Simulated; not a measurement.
# Zn3Cd (I4/mmm): convergence with wavefunction cutoff

Aim: find how far wavefunction cutoff must go before the results for Zn3Cd settle, at r2SCAN. This setting moves, with any that are tied to it; all else stays.

All numbers are computed with an electronic-structure code; they aren't measurements. Logs are shortened: lines on timing, memory, paths and dates and some standing lists are left out, and cuts for length are marked.

## Step 1: The crystal as given

The structure is tetragonal, space group I4/mmm (No. 139). The conventional cell has a = 4.029 Å, b = 4.029 Å, c = 8.031 Å, α = 90.00°, β = 90.00°, γ = 90.00°. Around Cd (site symmetry 4/mmm) lie 12 Zn at 2.84 to 2.85 Å. Zn (site symmetry 4/mmm) is surrounded by 8 Zn at 2.84 Å and 4 Cd at 2.85 Å. Zn (site symmetry -4m2) has 4 Cd at 2.84 Å and 8 Zn at 2.84 to 2.85 Å as nearest neighbours.

The cell comes from a database or a generator and needn't be the stable form of this composition.

## Step 2: With wavefunction cutoff 200 eV

input.yaml

```yaml
crystal:
  lattice:
    - [-2.01442272, 2.01442272, 4.01570517]
    - [2.01442272, -2.01442272, 4.01570517]
    - [2.01442272, 2.01442272, -4.01570517]
  atoms:
    - { symbol: Cd, position: [0.0, 0.0, 0.0] }
    - { symbol: Zn, position: [0.5, 0.5, 0.0] }
    - { symbol: Zn, position: [0.25, 0.75, 0.5] }
    - { symbol: Zn, position: [0.75, 0.25, 0.5] }
hamiltonian:
  xc: r2scan
  pseudopotentials: { kind: paw }
kpoints:
  mp_grid: { grid: [8, 8, 8] }
scf:
  occupations: { method: gaussian, width: 0.1 }
output:
  forces: true
  stress: true
  eigenvalues: true
basis:
  ecutwfc: "200 eV"
```

Potentials or basis: built-in PAW.

Started as:

```sh
> dft run input.yaml --threads 2 --pin off --max-ram 5632MiB --backend cpu --events-out ev --progress --plain --runs-dir out
```

Standard output:

```text
Warning: basis.ecutwfc = 200 eV is below the records' recommended 500 eV, and the density's cutoff is lower with it unless basis.ecutrho_ratio is high enough to keep the records' density cutoff: compare with a run at a higher cutoff
Warning: RAYON_NUM_THREADS=2 ignored (pool sized by the plan → 2); use --threads N
Engine: dft, aarch64-unknown-linux-gnu
Pseudopotentials: kind: paw
Pseudopotential: Cd, paw, valence charge 20, recommended cutoff 500 eV (meta_gga), Cd.paw
Pseudopotential: Zn, paw, valence charge 12, recommended cutoff 500 eV (meta_gga), Zn.paw
Functional definition: r2SCAN
  parameter k0 = 0.174
  parameter k1 = 0.065
  parameter a1 = 4.9479
  exchange = r2scan_x(k0 = k0, k1 = k1, a1 = a1)
  correlation = r2scan_c
Crystal: 4 atoms, lattice volume = 65.181 Å³
Basis set: ecut = 200 eV, 437 PW (Γ), exchange–correlation on 96×96×96 points (64 copies of the dense FFT grid, shifted against one another)
Bands: 34, of which v1, the nominal top of the filled ones, is band 28 counted from 1 (27 counted from 0)
Symmetry: 16 space group operations
Space group: I4/mmm (ITA 139), of the structure as read, at distance tolerance 4.0e-5 Å
k-points: 59 of 512
Non-local potential: Cd, projectors of the file, l = 0: 3, l = 1: 2, l = 2: 2, l = 3: 1
Non-local potential: Zn, projectors of the file, l = 0: 2, l = 1: 2, l = 2: 3, l = 3: 1
PAW form: soft (Blöchl's): semilocal exchange-correlation on the pseudo side does not see the compensation charge
PAW frozen core: Cd, regenerated for the run's functional (the file was generated under x = pbe(κ = 0.804, μ = 0.2195149727645171), c = pbe(β = 0.06672455060314922))
PAW frozen core: Zn, regenerated for the run's functional (the file was generated under x = pbe(κ = 0.804, μ = 0.2195149727645171), c = pbe(β = 0.06672455060314922))
PAW one-centre angular grid: Cd, 590 points (default); XC on 160 Gauss nodes
PAW one-centre angular grid: Zn, 590 points (default); XC on 261 of its mesh's 2673 points in the sphere
Initial density: superposition of atomic densities (neutral atoms: chi_scale 0, normalization atom), corrected by the library's trained network
Initial wavefunctions: pseudopotential atomic-orbital guess
Functional: x = r2scan, c = r2scan; τ floored in thin density (d = 2e-4 eV/Å³)
SCF iter   1: F=—  HF=-18216.073885 eV  |F-HF|=—  |Δ(HF+E_count)|=         —  Δρ=1.15e-1  dr2=3.85e0  dr2_τ=6.31e-1  ethr=1.77e-3  ⟨swp⟩=6.0  Hψ=7032  notcnv=0  defer=1
preconditioner: auto → Kerker (q_TF=auto, 2.660 Å⁻¹)  [metal: Δε(μ)=0.020 eV  Ē_g=12.092 eV  σ=0.100 eV  W_gap=0.11  n_scr=14 (ndim 8)  ℏωp=31.9 eV  f_vac=0.001  D(μ)=1.46/eV (n_scr^D=10)]
SCF iter   2: F=—  HF=-18211.455927 eV  |F-HF|=—  |Δ(HF+E_count)|=    4.62e0  Δρ=4.79e-2  dr2=7.59e-1  dr2_τ=4.73e-2  ethr=1.77e-3  ⟨swp⟩=2.1  Hψ=4407  notcnv=0  defer=81
SCF iter   3: F=—  HF=-18211.573037 eV  |F-HF|=—  |Δ(HF+E_count)|=   1.17e-1  Δρ=2.74e-2  dr2=3.34e-1  dr2_τ=7.80e-3  ethr=1.36e-3  ⟨swp⟩=2.3  Hψ=3708  notcnv=0  defer=81
SCF iter   4: F=—  HF=-18211.502724 eV  |F-HF|=—  |Δ(HF+E_count)|=   7.03e-2  Δρ=9.12e-3  dr2=4.66e-2  dr2_τ=8.75e-4  ethr=5.96e-4  ⟨swp⟩=2.0  Hψ=2742  notcnv=0  defer=81
SCF iter   5: F=—  HF=-18211.486842 eV  |F-HF|=—  |Δ(HF+E_count)|=   1.59e-2  Δρ=1.17e-3  dr2=9.90e-4  dr2_τ=2.07e-5  ethr=8.32e-5  ⟨swp⟩=2.8  Hψ=3606  notcnv=0  defer=81
SCF iter   6: F=—  HF=-18211.486663 eV  |F-HF|=—  |Δ(HF+E_count)|=   1.79e-4  Δρ=3.07e-4  dr2=6.09e-5  dr2_τ=3.98e-7  ethr=1.77e-6  ⟨swp⟩=2.1  Hψ=2888  notcnv=0  defer=81
SCF iter   7: F=—  HF=-18211.486693 eV  |F-HF|=—  |Δ(HF+E_count)|=   2.95e-5  Δρ=8.71e-5  dr2=4.05e-6  dr2_τ=6.16e-8  ethr=1.09e-7  ⟨swp⟩=2.1  Hψ=3181  notcnv=0  defer=81
SCF iter   8: F=—  HF=-18211.486696 eV  |F-HF|=—  |Δ(HF+E_count)|=   2.73e-6  Δρ=3.07e-5  dr2=4.75e-7  dr2_τ=4.00e-9  ethr=7.23e-9  ⟨swp⟩=2.0  Hψ=3326  notcnv=0  defer=81
SCF iter   9: F=-18211.486696 eV  HF=-18211.486696 eV  |F-HF|=6.29e-9  |Δ(HF+E_count)|=   4.07e-7  Δρ=1.08e-5  dr2=5.00e-8  dr2_τ=1.46e-9  ethr=1.79e-10  ⟨swp⟩=7.8  Hψ=8279  notcnv=0
SCF 1 converged in 9 iterations: F = -18211.486696 eV  dr2 = 5.00e-8
SCF converged after 9 iterations
Free energy (F): -18211.486696 eV
Harris-Foulkes:  -18211.486696 eV  (|F-HF|=6.29e-9)
Internal energy: -18211.479066 eV  (E = F + TS)
E sigma→0 (E₀):  -18211.482881 eV
Entropy (-TS):   -0.007631 eV (-1.908 meV/atom)
Fermi energy:    12.439089 eV
--- Per-component energies (eV) ---
  E_band       = -387.366649
  E_kinetic    = 973.391159
  E_local      = -7502.874156  (includes V_loc(G=0)·N_el)
  E_nonlocal   = 1930.066127
  E_hartree    = 3295.496480
  E_xc         = -550.593528
  E_vxc        = -421.208998  (∫ρ·V_xc dr)
  E_paw        = -9727.961190  (= ΣΔE_a)
  E_vpaw       = -1984.436774  (= ΣTr[D̂ρ^β])
  E_aug_tail   = -0.106673  (compensation charges beyond the density's cutoff)
  E_vtau       = 26.795692  (kinetic-family band-sum trace: ∫τ·v_τ [+ j·A + Jᵃ·Aᵃ] dr)
  E_ewald      = -6627.784656
  E_core_change = -1.112627  (= ΣΔE_core)
  E_smearing   = -0.007631  (= −TS)
  E_closure    = 0.000000  (closes the sum)
  Σ components = -18211.486696   (vs F -18211.486696, Δ=0.00e0)
--- Forces (eV/Å), atoms counted from 1 ---
  atom   1  Cd    -0.00000000     0.00000000     0.00000000
  atom   2  Zn    -0.00000000    -0.00000000     0.00000000
  atom   3  Zn     0.00000000     0.00000000     0.00000000
  atom   4  Zn     0.00000000     0.00000000     0.00000000
  max |Σ_I F_I| component: 7.10e-30 eV/Å
--- Stress (GPa, compression-positive) ---
       -6.171397       0.000000       0.000000
        0.000000      -6.171397       0.000000
       -0.000000       0.000000      -4.080823
  P = ⅓ Tr σ = -5.4745 GPa (-54.745 kbar)
--- Band table (eV; the first three rows and the last of 59) ---
  k-point 0: bands = ["-97.2109", "-56.8343", "-56.8179", "-56.8179", "0.9753", "1.0509", "1.2597", "1.4267", "1.4267", "1.6439", "1.6828", "1.7509", "1.7509", "1.7626", "1.7626", "1.9281", "1.9468", "1.9717", "1.9918", "2.0728", "2.2118", "2.4079", "2.5774", "2.6073", "2.6073", "11.5930", "14.2764", "14.7663", "14.7663", "14.8076", "14.8076", "15.1333", "16.3540", "16.5433"]
  k-point 1: bands = ["-97.1679", "-56.7917", "-56.7669", "-56.7551", "1.0463", "1.2924", "1.3825", "1.4974", "1.5174", "1.7066", "1.7222", "1.7908", "1.8174", "1.9295", "1.9349", "1.9481", "1.9673", "2.2127", "2.2939", "2.3030", "2.3952", "2.3981", "2.4048", "2.5375", "2.6068", "12.0473", "13.0532", "13.1461", "13.1970", "13.2565", "14.5911", "17.5920", "18.0837", "18.5330"]
  k-point 2: bands = ["-97.1097", "-56.7411", "-56.7284", "-56.6708", "1.3927", "1.4194", "1.5223", "1.5235", "1.6715", "1.6945", "1.7995", "1.8368", "1.8737", "2.1312", "2.1502", "2.1696", "2.2093", "2.2137", "2.2473", "2.2620", "2.4197", "2.4665", "2.5980", "2.6501", "3.5450", "11.3536", "11.3981", "11.7966", "11.9812", "13.3166", "14.1454", "15.3123", "20.9202", "21.7365"]
  k-point 58: bands = ["-97.1084", "-56.7382", "-56.7382", "-56.6731", "0.8939", "1.0991", "1.0991", "1.1318", "1.2872", "1.6072", "1.8072", "1.9332", "2.1739", "2.2359", "2.3817", "2.4061", "2.4061", "2.4633", "2.4633", "2.5127", "2.5220", "2.7248", "2.7248", "2.7280", "4.8625", "4.9510", "11.5447", "11.5447", "14.0899", "14.4361", "20.4657", "20.9587", "20.9587", "21.6097"]
```

Wall time 3 s (2 threads of Arm Neoverse V2, shared host); peak memory 0.39 GiB.

What came out:

```
Free energy            : -18211.4867 eV
Pressure               : -5.5 GPa
Band gap on the k mesh : none (metal or under the smearing width)
```

## Step 3: With wavefunction cutoff 250 eV

Edit input.yaml of step 2 so:

```diff
@@ -22,2 +22,2 @@
 basis:
-  ecutwfc: "200 eV"
+  ecutwfc: "250 eV"
```

Potentials or basis: built-in PAW.

Started as:

```sh
> dft run input.yaml --threads 2 --pin off --max-ram 5632MiB --backend cpu --events-out ev --progress --plain --runs-dir out
```

It took 3.7 s on 2 threads of Arm Neoverse V2, shared host; peak memory 0.43 GiB.

What came out:

- Free energy: -18239.9590 eV
- Pressure: 6.0 GPa
- Band gap on the k mesh: none (metal or under the smearing width)

## Step 4: With wavefunction cutoff 300 eV

Edit input.yaml of step 3 so:

```diff
@@ -22,2 +22,2 @@
 basis:
-  ecutwfc: "250 eV"
+  ecutwfc: "300 eV"
```

Started as:

```sh
> dft run input.yaml --threads 2 --pin off --max-ram 5632MiB --backend cpu --events-out ev --progress --plain --runs-dir out
```

Wall time 4.2 s (2 threads of Arm Neoverse V2, shared host); peak memory 0.47 GiB.

Results:

```
Free energy            : -18244.3599 eV
Pressure               : 0.2 GPa
Band gap on the k mesh : none (metal or under the smearing width)
```

## Step 5: With wavefunction cutoff 350 eV

Edit input.yaml of step 4 so:

```diff
@@ -22,2 +22,2 @@
 basis:
-  ecutwfc: "300 eV"
+  ecutwfc: "350 eV"
```

Started as:

```sh
> dft run input.yaml --threads 2 --pin off --max-ram 5632MiB --backend cpu --events-out ev --progress --plain --runs-dir out
```

It took 5.5 s on 2 threads of Arm Neoverse V2, shared host; peak memory 0.52 GiB.

Results:

```yaml
Free_energy: -18244.7527 eV
Pressure: -0.2 GPa
Band_gap_on_the_k_mesh: none (metal or under the smearing width)
```

## Step 6: With wavefunction cutoff 400 eV

Edit input.yaml of step 5 so:

```diff
@@ -22,2 +22,2 @@
 basis:
-  ecutwfc: "350 eV"
+  ecutwfc: "400 eV"
```

Potentials or basis: built-in PAW.

Started as:

```sh
> dft run input.yaml --threads 2 --pin off --max-ram 5632MiB --backend cpu --events-out ev --progress --plain --runs-dir out
```

Run time: 6.9 s. Hardware: 2 threads of Arm Neoverse V2, shared host; peak memory 0.6 GiB.

The run converged. Its results:

```
Free energy            : -18244.7718 eV
Pressure               : -0.1 GPa
Band gap on the k mesh : none (metal or under the smearing width)
```

## Step 7: With wavefunction cutoff 450 eV

Edit input.yaml of step 6 so:

```diff
@@ -22,2 +22,2 @@
 basis:
-  ecutwfc: "400 eV"
+  ecutwfc: "450 eV"
```

Started as:

```sh
> dft run input.yaml --threads 2 --pin off --max-ram 5632MiB --backend cpu --events-out ev --progress --plain --runs-dir out
```

It took 8.6 s on 2 threads of Arm Neoverse V2, shared host; peak memory 0.61 GiB.

It converged, with:

- Free energy: -18244.7848 eV
- Pressure: -0.1 GPa
- Band gap on the k mesh: none (metal or under the smearing width)

## Step 8: With wavefunction cutoff 500 eV

Edit input.yaml of step 7 so:

```diff
@@ -22,2 +22,2 @@
 basis:
-  ecutwfc: "450 eV"
+  ecutwfc: "500 eV"
```

Started as:

```sh
> dft run input.yaml --threads 2 --pin off --max-ram 5632MiB --backend cpu --events-out ev --progress --plain --runs-dir out
```

It took 9.5 s on 2 threads of Arm Neoverse V2, shared host; peak memory 0.63 GiB.

Results (log left out):

| Quantity | Value |
| --- | --- |
| Free energy | -18244.7923 eV |
| Pressure | -0.1 GPa |
| Band gap on the k mesh | none (metal or under the smearing width) |

## Step 9: With wavefunction cutoff 600 eV

Edit input.yaml of step 8 so:

```diff
@@ -22,2 +22,2 @@
 basis:
-  ecutwfc: "500 eV"
+  ecutwfc: "600 eV"
```

Potentials or basis: built-in PAW.

Started as:

```sh
> dft run input.yaml --threads 2 --pin off --max-ram 5632MiB --backend cpu --events-out ev --progress --plain --runs-dir out
```

Run time: 13 s. Hardware: 2 threads of Arm Neoverse V2, shared host; peak memory 0.74 GiB.

It converged, with:

| Property | Result |
| --- | --- |
| Free energy | -18244.7963 eV |
| Pressure | -0.1 GPa |
| Band gap on the k mesh | none (metal or under the smearing width) |

## Step 10: With wavefunction cutoff 800 eV

Edit input.yaml of step 9 so:

```diff
@@ -22,2 +22,2 @@
 basis:
-  ecutwfc: "600 eV"
+  ecutwfc: "800 eV"
```

Started as:

```sh
> dft run input.yaml --threads 2 --pin off --max-ram 5632MiB --backend cpu --events-out ev --progress --plain --runs-dir out
```

Wall time 16 s (2 threads of Arm Neoverse V2, shared host); peak memory 1 GiB.

It converged, with:

| Item | Value |
| --- | --- |
| Free energy | -18244.7984 eV |
| Pressure | -0.1 GPa |
| Band gap on the k mesh | none (metal or under the smearing width) |

## Step 11: Summary

```
wavefunction cutoff  energy less the tightest run, at zero smearing (meV/atom)  pressure (GPa)  SCF cycles  CPU time (s)  peak memory (GiB)
             200 eV                                                    8327.98           -5.47           9           5.7               0.39
             250 eV                                                    1209.89            5.95           9           7.1               0.43
             300 eV                                                     109.63            0.22           8           8.2               0.47
             350 eV                                                      11.44           -0.20           9            11               0.52
             400 eV                                                       6.65           -0.09           9            14                0.6
             450 eV                                                       3.41           -0.08           9            17               0.61
             500 eV                                                       1.54           -0.07           9            19               0.63
             600 eV                                                       0.54           -0.06           9            25               0.74
             800 eV                                                       0.00           -0.07           9            32                  1
```

Against the tightest run, the energy stays within 1 meV/atom from 600 eV on; the pressure stays within 0.1 GPa from 400 eV on. The tightest run that finished is the yardstick and may itself not be fully converged.

Caveats: the PAW data sets come from PBE, with cores solved anew for the run's functional, which leaves a small shift of forces and pressure.
